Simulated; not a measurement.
# SnO: convergence and cost, part 2 of 4

The task, for SnO: relax the cell with several choices of functional.

DFT PBE, scalar-relativistic, plane waves, PAW for the base; runs at other levels say so in their headings and inputs. Steps at another level of theory say so in their titles or inputs.

## 4. Relaxation, functional: PBEsol

The input, input.yaml:

```yaml
crystal:
  lattice:
    - [2.736912, -2.737796, 0.0]
    - [2.736912, 2.737796, 0.0]
    - [0.0, 0.0, 10.22196]
  atoms:
    - { symbol: Sn, position: [0.736547, 0.263453, 0.863858] }
    - { symbol: Sn, position: [0.263453, 0.736547, 0.136142] }
    - { symbol: Sn, position: [0.763453, 0.236547, 0.363858] }
    - { symbol: Sn, position: [0.236547, 0.763453, 0.636142] }
    - { symbol: O, position: [0.261944, 0.238056, 0.25] }
    - { symbol: O, position: [0.738056, 0.761944, 0.75] }
    - { symbol: O, position: [0.238056, 0.261944, 0.75] }
    - { symbol: O, position: [0.761944, 0.738056, 0.25] }
basis:
  ecutwfc: 420
kpoints:
  mp_grid: { grid: [10, 10, 4] }
hamiltonian:
  xc: pbesol
scf:
  occupations: { method: gaussian, width: 0.02 }
output:
  forces: true
  stress: true
  eigenvalues: true
  write_density: true
  write_potential: true
  elf: true
  volumetric_format: npy
relax:
  adjacent_minimum: "off"
  f_tol: 0.01
  max_steps: 60
  cell: { stress_tol: 0.05 }
```

Launch:

```sh
> dft run input.yaml --threads 2 --pin off --max-ram 5120MiB --backend cpu --events-out ev --progress --plain --runs-dir out
```

Output:

```text
Warning: RAYON_NUM_THREADS=2 ignored (pool sized by the plan → 2); use --threads N
Engine: dft, x86_64-unknown-linux-gnu
Pseudopotentials: kind: paw
Pseudopotential: Sn, paw, valence charge 14, recommended cutoff 420 eV (normal), Sn.paw
Pseudopotential: O, paw, valence charge 6, recommended cutoff 420 eV (normal), O.paw
Functional definition: PBEsol
  exchange = pbesol_x
  correlation = pbesol_c
Crystal: 8 atoms, lattice volume = 153.188 Å³
Basis set: ecut = 420 eV, 3027 PW (Γ), exchange–correlation on 54×54×144 points (8 copies of the dense FFT grid, shifted against one another)
Bands: 48, of which v1, the nominal top of the filled ones, is band 40 counted from 1 (39 counted from 0)
Symmetry: 8 space group operations
Space group: Cmce (ITA 64), of the structure as read, at distance tolerance 5.4e-5 Å
k-points: 93 of 400
Non-local potential: Sn, projectors of the file, l = 0: 2, l = 1: 2, l = 2: 2, l = 3: 2
Non-local potential: O, projectors of the file, l = 0: 2, l = 1: 2, l = 2: 1
PAW form: soft (Blöchl's): semilocal exchange-correlation on the pseudo side does not see the compensation charge
PAW frozen core: Sn, regenerated for the run's functional, and the local potential with it (the file was generated under x = pbe(κ = 0.804, μ = 0.2195149727645171), c = pbe(β = 0.06672455060314922))
PAW frozen core: O, regenerated for the run's functional, and the local potential with it (the file was generated under x = pbe(κ = 0.804, μ = 0.2195149727645171), c = pbe(β = 0.06672455060314922))
PAW one-centre angular grid: Sn, 590 points (default); XC on 64 Gauss nodes
PAW one-centre angular grid: O, 110 points (default); XC on 64 Gauss nodes
Initial density: superposition of atomic densities (neutral atoms: chi_scale 0, normalization atom), corrected by the library's trained network
Initial wavefunctions: pseudopotential atomic-orbital guess
Functional: x = pbesol(κ = 0.804, μ = 0.12345679012345678), c = pbesol(β = 0.046)
SCF iter   1: F=—  HF=-26042.730113 eV  |F-HF|=—  |Δ(HF+E_count)|=         —  Δρ=1.28e-2  dr2=2.14e-1  ethr=1.77e-3  ⟨swp⟩=6.5  Hψ=17464  notcnv=0  defer=2
preconditioner: auto → Resta (q_TF=auto, 2.448 Å⁻¹)  ε∞=3.3  [insulator: Δε(μ)=0.394 eV  Ē_g=17.663 eV  σ=0.020 eV  W_gap=1.00  n_scr=38 (ndim 8)  ℏωp=26.8 eV  f_vac=0.036  D(μ)=0.00/eV (n_scr^D=0)  ε∞_Penn≈3.3]
SCF iter   2: F=—  HF=-26042.690060 eV  |F-HF|=—  |Δ(HF+E_count)|=   4.01e-2  Δρ=4.88e-3  dr2=3.49e-2  ethr=2.68e-4  ⟨swp⟩=2.7  Hψ=7564  notcnv=0  defer=291
SCF iter   3: F=—  HF=-26042.682722 eV  |F-HF|=—  |Δ(HF+E_count)|=   7.34e-3  Δρ=9.63e-4  dr2=1.53e-3  ethr=4.36e-5  ⟨swp⟩=2.0  Hψ=6006  notcnv=0  defer=291
SCF iter   4: F=—  HF=-26042.682773 eV  |F-HF|=—  |Δ(HF+E_count)|=   5.07e-5  Δρ=2.58e-4  dr2=9.67e-5  ethr=1.92e-6  ⟨swp⟩=2.0  Hψ=8339  notcnv=0  defer=291
SCF iter   5: F=—  HF=-26042.682754 eV  |F-HF|=—  |Δ(HF+E_count)|=   1.85e-5  Δρ=6.03e-5  dr2=7.25e-6  ethr=1.21e-7  ⟨swp⟩=2.0  Hψ=5661  notcnv=0  defer=291
SCF iter   6: F=—  HF=-26042.682756 eV  |F-HF|=—  |Δ(HF+E_count)|=   1.33e-6  Δρ=1.99e-5  dr2=6.85e-7  ethr=9.06e-9  ⟨swp⟩=2.0  Hψ=7859  notcnv=0  defer=291
SCF iter   7: F=-26042.682757 eV  HF=-26042.682756 eV  |F-HF|=3.35e-8  |Δ(HF+E_count)|=   7.01e-7  Δρ=4.47e-6  dr2=4.01e-8  ethr=1.25e-10  ⟨swp⟩=14.7  Hψ=34726  notcnv=0
SCF 1 converged in 7 iterations: F = -26042.682757 eV  dr2 = 4.01e-8
relax step   1: F+E_penalty+E_count = -26042.68275651 eV  Δ(F+E_penalty+E_count) = +0.000e0 eV  max|allowed force component| = 3.816e-1 eV/Å  Δτ_max = 0.0000 Å  P = -4.048 GPa  Ω = 153.188 Å³  (7 SCF iters, dr2 threshold 1.00e-7 eV, accepted)
Crystal: 8 atoms, lattice volume = 139.253 Å³
Basis set: ecut = 420 eV, 2721 PW (Γ), exchange–correlation on 54×54×144 points (8 copies of the dense FFT grid, shifted against one another)
Initial density: handed on by an earlier stage of this run
Initial wavefunctions: those handed on with the density
iter 1 solved again at ethr=2.10e-4 eV; its pass at ethr=3.10e-3 eV (dr2=1.68e-1 eV) is discarded
SCF iter   1: F=—  HF=-26042.897848 eV  |F-HF|=—  |Δ(HF+E_count)|=         —  Δρ=1.14e-2  dr2=1.70e-1  ethr=2.10e-4  ⟨swp⟩=2.0  Hψ=23924  notcnv=0
preconditioner: auto → LDOS  [insulator: Δε(μ)=0.022 eV  Ē_g=17.980 eV  σ=0.020 eV  W_gap=0.55  n_scr=38 (ndim 8)  ℏωp=28.1 eV  f_vac=0.011  D(μ)=0.65/eV (n_scr^D=2)  ε∞_Penn≈3.5  β→1.0]
SCF iter   2: F=—  HF=-26042.907946 eV  |F-HF|=—  |Δ(HF+E_count)|=   1.01e-2  Δρ=7.80e-3  dr2=1.53e-1  ethr=2.10e-4  ⟨swp⟩=4.1  Hψ=10202  notcnv=0  defer=3
SCF iter   3: F=—  HF=-26042.854142 eV  |F-HF|=—  |Δ(HF+E_count)|=   5.38e-2  Δρ=1.30e-3  dr2=2.27e-3  ethr=1.92e-4  ⟨swp⟩=3.0  Hψ=9821  notcnv=0  defer=275
SCF iter   4: F=—  HF=-26042.853711 eV  |F-HF|=—  |Δ(HF+E_count)|=   4.31e-4  Δρ=3.86e-4  dr2=1.62e-4  ethr=2.84e-6  ⟨swp⟩=2.0  Hψ=8386  notcnv=0  defer=282
SCF iter   5: F=—  HF=-26042.853679 eV  |F-HF|=—  |Δ(HF+E_count)|=   3.27e-5  Δρ=8.16e-5  dr2=5.00e-6  ethr=2.03e-7  ⟨swp⟩=2.1  Hψ=6224  notcnv=0  defer=282
SCF iter   6: F=-26042.853680 eV  HF=-26042.853680 eV  |F-HF|=1.76e-7  |Δ(HF+E_count)|=   1.27e-6  Δρ=1.50e-5  dr2=1.45e-7  ethr=1.00e-9  ⟨swp⟩=16.0  Hψ=37566  notcnv=0
SCF 2 converged in 6 iterations: F = -26042.853680 eV  dr2 = 1.45e-7
relax step   2: F+E_penalty+E_count = -26042.85368010 eV  Δ(F+E_penalty+E_count) = -1.709e-1 eV  max|allowed force component| = 1.114e-1 eV/Å  Δτ_max = 0.1085 Å  P = +0.229 GPa  Ω = 139.253 Å³  energy of the carried Pulay correction = +3.986e-2 eV  (6 SCF iters, dr2 threshold 8.00e-7 eV, accepted)
Crystal: 8 atoms, lattice volume = 139.344 Å³
Basis set: ecut = 420 eV, 2713 PW (Γ), exchange–correlation on 54×54×144 points (8 copies of the dense FFT grid, shifted against one another)
iter 1 solved again at ethr=3.11e-5 eV; its pass at ethr=3.10e-3 eV (dr2=2.49e-2 eV) is discarded
SCF iter   1: F=—  HF=-26042.865892 eV  |F-HF|=—  |Δ(HF+E_count)|=         —  Δρ=5.49e-3  dr2=2.45e-2  ethr=3.11e-5  ⟨swp⟩=2.8  Hψ=24347  notcnv=0
preconditioner: auto → LDOS  [insulator: Δε(μ)=0.222 eV  Ē_g=18.045 eV  σ=0.020 eV  W_gap=0.71  n_scr=38 (ndim 8)  ℏωp=28.1 eV  f_vac=0.013  D(μ)=0.97/eV (n_scr^D=2)  ε∞_Penn≈3.4  β→1.0]
SCF iter   2: F=—  HF=-26042.866790 eV  |F-HF|=—  |Δ(HF+E_count)|=   8.98e-4  Δρ=2.97e-3  dr2=1.66e-2  ethr=3.06e-5  ⟨swp⟩=3.5  Hψ=9762  notcnv=0
SCF iter   3: F=—  HF=-26042.860267 eV  |F-HF|=—  |Δ(HF+E_count)|=   6.52e-3  Δρ=5.69e-4  dr2=3.91e-4  ethr=2.07e-5  ⟨swp⟩=3.1  Hψ=9585  notcnv=0  defer=2
SCF iter   4: F=—  HF=-26042.860151 eV  |F-HF|=—  |Δ(HF+E_count)|=   1.17e-4  Δρ=6.76e-5  dr2=3.84e-6  ethr=4.89e-7  ⟨swp⟩=2.0  Hψ=8180  notcnv=0  defer=2
SCF iter   5: F=-26042.860151 eV  HF=-26042.860152 eV  |F-HF|=5.57e-7  |Δ(HF+E_count)|=   9.59e-7  Δρ=2.45e-5  dr2=7.15e-7  ethr=1.00e-9  ⟨swp⟩=13.1  Hψ=37284  notcnv=0
SCF 3 converged in 5 iterations: F = -26042.860151 eV  dr2 = 7.15e-7
  Residual-converged pass: ⟨swp⟩=1.0  Hψ=4851  notcnv=0  max |occ|·‖R‖ = 7.1e-9 eV (tolerance 1.0e-8 eV)  dr2=7.15e-7  dr2_onsite=5.77e-8  max |Δocc| = 1.7e-9
relax step   3: F+E_penalty+E_count = -26042.86015097 eV  Δ(F+E_penalty+E_count) = -6.471e-3 eV  max|allowed force component| = 8.574e-2 eV/Å  Δτ_max = 0.0485 Å  P = +0.386 GPa  Ω = 139.344 Å³  energy of the carried Pulay correction = +3.959e-2 eV  (5 SCF iters, dr2 threshold 8.00e-7 eV, accepted)
[... from here on, the SCF cycles and remarks between the steps are left out ...]
relax step   4: F+E_penalty+E_count = -26042.86128502 eV  Δ(F+E_penalty+E_count) = -1.134e-3 eV  max|allowed force component| = 5.210e-2 eV/Å  Δτ_max = 0.0516 Å  P = -0.024 GPa  Ω = 139.636 Å³  energy of the carried Pulay correction = +3.871e-2 eV  (6 SCF iters, dr2 threshold 5.90e-7 eV, accepted)
relax step   5: F+E_penalty+E_count = -26042.86483664 eV  Δ(F+E_penalty+E_count) = -3.552e-3 eV  max|allowed force component| = 2.305e-2 eV/Å  Δτ_max = 0.0229 Å  P = -0.081 GPa  Ω = 138.999 Å³  energy of the carried Pulay correction = +4.062e-2 eV  (5 SCF iters, dr2 threshold 1.70e-7 eV, accepted)
relax step   6: F+E_penalty+E_count = -26042.86498818 eV  Δ(F+E_penalty+E_count) = -1.515e-4 eV  max|allowed force component| = 1.287e-2 eV/Å  Δτ_max = 0.0021 Å  P = +0.040 GPa  Ω = 138.962 Å³  energy of the carried Pulay correction = +4.073e-2 eV  (4 SCF iters, dr2 threshold 3.32e-8 eV, accepted)
relax step   7: F+E_penalty+E_count = -26042.86495394 eV  Δ(F+E_penalty+E_count) = +3.424e-5 eV  max|allowed force component| = 2.011e-4 eV/Å  Δτ_max = 0.0006 Å  P = -0.000 GPa  Ω = 138.980 Å³  energy of the carried Pulay correction = +4.068e-2 eV  (4 SCF iters, dr2 threshold 1.04e-8 eV, accepted)
relax step   8: F+E_penalty+E_count = -26042.84008664 eV  Δ(F+E_penalty+E_count) = +2.487e-2 eV  max|allowed force component| = 3.901e-3 eV/Å  Δτ_max = 0.0000 Å  P = -0.263 GPa  Ω = 138.980 Å³  stress off target by 3.45e-1 GPa  SCF on the basis re-selected at this cell (its energy is not comparable with the rows above)  (7 SCF iters)
relax step   9: F+E_penalty+E_count = -26042.84480870 eV  Δ(F+E_penalty+E_count) = -4.722e-3 eV  max|allowed force component| = 3.277e-3 eV/Å  Δτ_max = 0.0077 Å  P = -0.002 GPa  Ω = 137.863 Å³  energy of the carried Pulay correction = +3.394e-3 eV  (6 SCF iters, dr2 threshold 2.97e-7 eV, accepted)
relax step  10: F+E_penalty+E_count = -26042.84149198 eV  Δ(F+E_penalty+E_count) = +3.317e-3 eV  max|allowed force component| = 3.685e-3 eV/Å  Δτ_max = 0.0000 Å  P = -0.023 GPa  Ω = 137.863 Å³  stress off target by 6.99e-2 GPa  SCF on the basis re-selected at this cell (its energy is not comparable with the rows above)  (5 SCF iters)
relax step  11: F+E_penalty+E_count = -26042.84218358 eV  Δ(F+E_penalty+E_count) = -6.916e-4 eV  max|allowed force component| = 8.756e-4 eV/Å  Δτ_max = 0.0018 Å  P = -0.008 GPa  Ω = 137.660 Å³  energy of the carried Pulay correction = +6.182e-4 eV  (6 SCF iters, accepted)
iter 1 solved again at ethr=1.04e-7 eV; its pass at ethr=3.10e-3 eV (dr2=8.32e-5 eV) is discarded
SCF iter   1: F=—  HF=-26042.841632 eV  |F-HF|=—  |Δ(HF+E_count)|=         —  Δρ=1.52e-5  dr2=5.27e-8  ethr=1.04e-7  ⟨swp⟩=3.4  Hψ=28992  notcnv=0
preconditioner: auto → Resta (q_TF=auto, 2.492 Å⁻¹)  ε∞=3.5  [insulator: Δε(μ)=0.150 eV  Ē_g=18.043 eV  σ=0.020 eV  W_gap=0.69  n_scr=38 (ndim 8)  ℏωp=28.3 eV  f_vac=0.010  D(μ)=0.91/eV (n_scr^D=2)  ε∞_Penn≈3.5]
SCF iter   2: F=—  HF=-26042.841551 eV  |F-HF|=—  |Δ(HF+E_count)|=   8.09e-5  Δρ=6.64e-6  dr2=8.59e-9  ethr=6.59e-11  ⟨swp⟩=3.0  Hψ=9323  notcnv=0
SCF iter   3: F=—  HF=-26042.841551 eV  |F-HF|=—  |Δ(HF+E_count)|=   1.92e-8  Δρ=2.26e-6  dr2=8.80e-10  ethr=1.07e-11  ⟨swp⟩=2.1  Hψ=5477  notcnv=0
iter 4 did not close the SCF: its close was put off for the readings that it lacked (scf_convergence_deferred on its scf_iter line)
SCF iter   4: F=-26042.841551 eV  HF=-26042.841551 eV  |F-HF|=0.00e0  |Δ(HF+E_count)|=   2.70e-9  Δρ=9.29e-8  dr2=1.06e-11  ethr=1.10e-12  ⟨swp⟩=2.0  Hψ=6319  notcnv=0
iter 5 did not close the SCF: its close was put off for the readings that it lacked (scf_convergence_deferred on its scf_iter line)
SCF iter   5: F=-26042.841551 eV  HF=-26042.841551 eV  |F-HF|=3.64e-12  |Δ(HF+E_count)|=  7.28e-12  Δρ=3.19e-8  dr2=1.32e-12  ethr=1.00e-12  ⟨swp⟩=1.0  Hψ=4464  notcnv=0
iter 6 did not close the SCF: its close was put off for the readings that it lacked (scf_convergence_deferred on its scf_iter line)
SCF iter   6: F=-26042.841551 eV  HF=-26042.841551 eV  |F-HF|=0.00e0  |Δ(HF+E_count)|=  3.64e-12  Δρ=6.35e-9  dr2=6.45e-14  ethr=1.00e-12  ⟨swp⟩=1.0  Hψ=4464  notcnv=0
iter 7 did not close the SCF: its close was put off for the readings that it lacked (scf_convergence_deferred on its scf_iter line)
SCF iter   7: F=-26042.841551 eV  HF=-26042.841551 eV  |F-HF|=3.64e-12  |Δ(HF+E_count)|=  7.28e-12  Δρ=1.46e-9  dr2=2.86e-15  ethr=1.00e-12  ⟨swp⟩=1.0  Hψ=4464  notcnv=0
SCF iter   8: F=-26042.841551 eV  HF=-26042.841551 eV  |F-HF|=1.82e-11  |Δ(HF+E_count)|=  1.46e-11  Δρ=7.70e-10  dr2=8.03e-16  ethr=1.00e-12  ⟨swp⟩=3.0  Hψ=13657  notcnv=0
SCF 12 converged in 8 iterations: F = -26042.841551 eV  dr2 = 8.03e-16
relax step  12: F+E_penalty+E_count = -26042.84155136 eV  Δ(F+E_penalty+E_count) = +6.322e-4 eV  max|allowed force component| = 9.449e-4 eV/Å  Δτ_max = 0.0000 Å  P = -0.011 GPa  Ω = 137.660 Å³  stress off target by 1.63e-2 GPa  SCF on the basis re-selected at this cell (its energy is not comparable with the rows above)  (8 SCF iters)
basis re-selected at this cell: Δ(F+E_penalty+E_count) = +6.322e-4 eV, ΔP = -0.002 GPa vs the last step (what re-selecting the basis moved, of the pressure what is left beyond the Pulay correction that the steps carried, after the strain that the cell walked since its last selection, with what the two solves' SCF thresholds leave and, on support functions, any second-order correction that the steps lacked; it is no measure of the basis error at this ecutwfc). This SCF's stress stands 1.63e-2 GPa from its target on what of the cell is left free (relax.cell.stress_tol is 5.00e-2 GPa) and its largest allowed force component is 9.45e-4 eV/Å (relax.f_tol is 1.00e-2 eV/Å): within both
SCF converged after 8 iterations
Free energy (F): -26042.841551 eV
Harris-Foulkes:  -26042.841551 eV  (|F-HF|=1.82e-11)
Internal energy: -26042.841369 eV  (E = F + TS)
E sigma→0 (E₀):  -26042.841460 eV
Entropy (-TS):   -0.000182 eV (-0.023 meV/atom)
Fermi energy:    10.087427 eV
--- Per-component energies (eV) ---
  E_band       = -359.093050
  E_kinetic    = 1447.473969
  E_local      = -5187.619356  (includes V_loc(G=0)·N_el)
  E_nonlocal   = 72.704440
  E_hartree    = 2816.079226
  E_xc         = -1808.760554
  E_vxc        = -761.995047  (∫ρ·V_xc dr)
  E_paw        = -16870.283012  (= ΣΔE_a)
  E_vpaw       = -1561.825085  (= ΣTr[D̂ρ^β])
  E_aug_tail   = 0.009579  (compensation charges beyond the density's cutoff)
  E_ewald      = -6513.726171
  E_core_change = 1.280511  (= ΣΔE_core)
  E_smearing   = -0.000182  (= −TS)
  E_closure    = -0.000000  (closes the sum)
  Σ components = -26042.841551   (vs F -26042.841551, Δ=0.00e0)
--- Forces (eV/Å), atoms counted from 1 ---
  atom   1  Sn     0.00000000    -0.00007793     0.00094495
  atom   2  Sn     0.00000000     0.00007793    -0.00094495
  atom   3  Sn     0.00000000     0.00007793     0.00094495
  atom   4  Sn     0.00000000    -0.00007793    -0.00094495
  atom   5  O      0.00000000    -0.00006177    -0.00000000
  atom   6  O      0.00000000     0.00006177    -0.00000000
  atom   7  O      0.00000000     0.00006177     0.00000000
  atom   8  O      0.00000000    -0.00006177     0.00000000
  max |Σ_I F_I| component: 1.08e-19 eV/Å
--- Stress (GPa, compression-positive) ---
       -0.007955       0.000000       0.000000
        0.000000      -0.007944       0.000000
        0.000000       0.000000      -0.016310
  P = ⅓ Tr σ = -0.0107 GPa (-0.107 kbar)
--- Band table (eV; the first three rows and the last of 93) ---
  k-point 0: bands = ["-11.8778", "-11.8561", "-11.4509", "-11.4337", "-11.4337", "-11.4291", "-11.3948", "-11.3948", "-11.3866", "-11.3763", "-11.3645", "-11.3491", "-11.3468", "-11.3451", "-11.3403", "-11.3403", "-11.3246", "-11.3189", "-11.2973", "-11.2973", "-10.1127", "-10.0660", "-7.3924", "-7.3913", "0.7250", "2.4213", "3.2271", "3.7449", "3.7449", "3.8816", "3.8816", "6.5049", "6.5868", "6.8757", "6.8757", "6.8945", "6.8945", "7.0740", "7.8669", "10.0732", "11.7069", "12.2243", "12.8528", "12.8528", "13.6283", "14.6037", "14.6254", "14.6254"]
  k-point 1: bands = ["-11.8748", "-11.8594", "-11.4476", "-11.4322", "-11.4297", "-11.4297", "-11.4035", "-11.4035", "-11.3844", "-11.3741", "-11.3700", "-11.3584", "-11.3412", "-11.3359", "-11.3310", "-11.3310", "-11.3268", "-11.3209", "-11.3019", "-11.3019", "-10.1059", "-10.0729", "-7.3923", "-7.3915", "0.8621", "1.8787", "3.7642", "3.7642", "3.8610", "3.8610", "3.9318", "6.1970", "6.5165", "6.5748", "6.8788", "6.8788", "6.8923", "6.8923", "8.6624", "9.9668", "11.6607", "11.9915", "13.0121", "13.0121", "13.8594", "14.1316", "14.1316", "14.6435"]
  k-point 2: bands = ["-11.8672", "-11.8672", "-11.4397", "-11.4397", "-11.4184", "-11.4184", "-11.4184", "-11.4184", "-11.3784", "-11.3784", "-11.3678", "-11.3678", "-11.3328", "-11.3328", "-11.3269", "-11.3269", "-11.3146", "-11.3146", "-11.3146", "-11.3146", "-10.0895", "-10.0895", "-7.3918", "-7.3918", "1.2615", "1.2615", "3.8119", "3.8119", "3.8119", "3.8119", "5.0297", "5.0297", "6.5454", "6.5454", "6.8865", "6.8865", "6.8865", "6.8865", "9.5183", "9.5183", "11.6934", "11.6934", "13.4666", "13.4666", "13.4666", "13.4666", "14.3525", "14.3525"]
  k-point 92: bands = ["-11.8049", "-11.8049", "-11.8049", "-11.8049", "-11.4015", "-11.4015", "-11.4015", "-11.4015", "-11.3657", "-11.3657", "-11.3657", "-11.3657", "-11.3087", "-11.3087", "-11.3087", "-11.3087", "-11.2912", "-11.2912", "-11.2912", "-11.2912", "-8.3204", "-8.3204", "-8.3204", "-8.3204", "0.9598", "0.9598", "0.9598", "0.9598", "4.6341", "4.6341", "4.6341", "4.6341", "7.5646", "7.5646", "7.5646", "7.5646", "7.6866", "7.6866", "7.6866", "7.6866", "10.8982", "10.8982", "10.8982", "10.8982", "15.1764", "15.1764", "15.1764", "15.1764"]
--- Relaxed structure (9 steps of the walk, 9 accepted, 3 SCFs on fresh bases) ---
  F+E_penalty+E_count = -26042.84155136 eV   max|allowed force component| = 9.449e-4 eV/Å   (the final SCF, on the basis selected at the relaxed cell)
  cell:  # Å, volume = 137.6597 Å³
    - [2.6910355912747788, -2.6910354124496356, 0.0]
    - [2.6910355912747788, 2.6910354124496356, 0.0]
    - [0.0, 0.0, 9.504687898008974]
  atoms:
    - { symbol: Sn, position: [0.7499958839148353, 0.25000411608516465, 0.8712129995619717] }
    - { symbol: Sn, position: [0.25000411608516465, 0.7499958839148353, 0.12878700043802843] }
    - { symbol: Sn, position: [0.7500041160851646, 0.2499958839148354, 0.37121299956197157] }
    - { symbol: Sn, position: [0.2499958839148354, 0.7500041160851646, 0.6287870004380285] }
    - { symbol: O, position: [0.2500006004544717, 0.24999939954552833, 0.24999999999999997] }
    - { symbol: O, position: [0.7499993995455285, 0.7500006004544717, 0.75] }
    - { symbol: O, position: [0.24999939954552833, 0.2500006004544717, 0.75] }
    - { symbol: O, position: [0.7500006004544717, 0.7499993995455285, 0.24999999999999997] }
```

It took 9 min on 2 threads of Intel Xeon at 2.50GHz (Skylake/Cascade Lake), shared host; peak memory 0.8 GiB.

The steps of the relaxation:

| step | E - E(step 1) (eV/cell) | largest force component (eV/Å) | pressure (GPa) | volume (Å³) |
| --- | --- | --- | --- | --- |
| 1 | 0.0000 | 0.3816 | -4.05 | 153.19 |
| 2 | -0.1709 | 0.1114 | 0.23 | 139.25 |
| 3 | -0.1774 | 0.0857 | 0.39 | 139.34 |
| 4 | -0.1785 | 0.0521 | -0.02 | 139.64 |
| 5 | -0.1821 | 0.0231 | -0.08 | 139.00 |
| 6 | -0.1822 | 0.0129 | 0.04 | 138.96 |
| 7 | -0.1822 | 0.0002 | 0.00 | 138.98 |
| 8 | -0.1573 | 0.0039 | -0.26 | 138.98 |
| 9 | -0.1621 | 0.0033 | 0.00 | 137.86 |
| 10 | -0.1587 | 0.0037 | -0.02 | 137.86 |
| 11 | -0.1594 | 0.0009 | -0.01 | 137.66 |
| 12 | -0.1588 | 0.0009 | -0.01 | 137.66 |

Step 1 is the start. Steps 8, 10, 12 each repeat the geometry before them on a plane-wave basis chosen anew, so the energy can jump there without any move.

Lengths and angles in the start's conventional setting:

|  | before | after | change |
| --- | --- | --- | --- |
| a (Å) | 5.474 | 5.382 | -1.7 % |
| b (Å) | 5.476 | 5.382 | -1.7 % |
| c (Å) | 10.222 | 9.505 | -7.0 % |
| volume (Å³/atom) | 19.15 | 17.21 | -10.1 % |
| shortest distance (Å) | 2.254 | 2.224 | -1.3 % |
| space group (0.01 Å) | Cmce | P4/nmm | changed |

Density in a lattice plane of the grid's cell (edges 3.81 and 9.50 Å, at 0.250 of the third edge), which holds Sn and O.

Ten even steps from ' ' (0.03 e/Å³) to '@' (11.39 e/Å³):
```
              ....  
            ::%%%%::
            ::@@@@::
    ::::      ....  
  ..****..          
    ::::            
                    
                    
                    
                    
              ....  
            ::%%%%::
            ::@@@@::
    ::::      ....  
  ..****..          
    ::::            
                    
                    
                    
                    
```
Columns run along the first of these edges and rows up along the second, over one cell in 10 and 20 even steps from the bottom left corner. Atoms in the plane (fractional): Sn at (0.75, 0.87), Sn at (0.75, 0.37), O at (0.25, 0.25), O at (0.25, 0.75).

ELF in the same plane.

Ten even steps from '0' (0.01) to '9' (0.82):
```
5300355335
4211242002
2366321001
3999932222
6955961111
5999951001
1466410000
0011000000
1000014774
6100167777
5300355335
4211242002
2366321001
3999932222
6955961111
5999951001
1466410000
0011000000
1000014774
6100167777
```
Columns run along the first of these edges and rows up along the second, over one cell in 10 and 20 even steps from the bottom left corner. Atoms in the plane (fractional): Sn at (0.75, 0.87), Sn at (0.75, 0.37), O at (0.25, 0.25), O at (0.25, 0.75).

Both are smooth fields of the valence electrons: close to the nuclei they are not physical.

Outside the cores ELF peaks at 0.83 in the shell around O, 0.6 Å from O; 0.74 beside Sn, off the lines to its neighbours, 1.4 Å from Sn.

Result: -3255.3552 eV/atom at zero smearing, volume 17.21 Å³/atom and no gap on the mesh.

(Continued in part 3 of 4.)
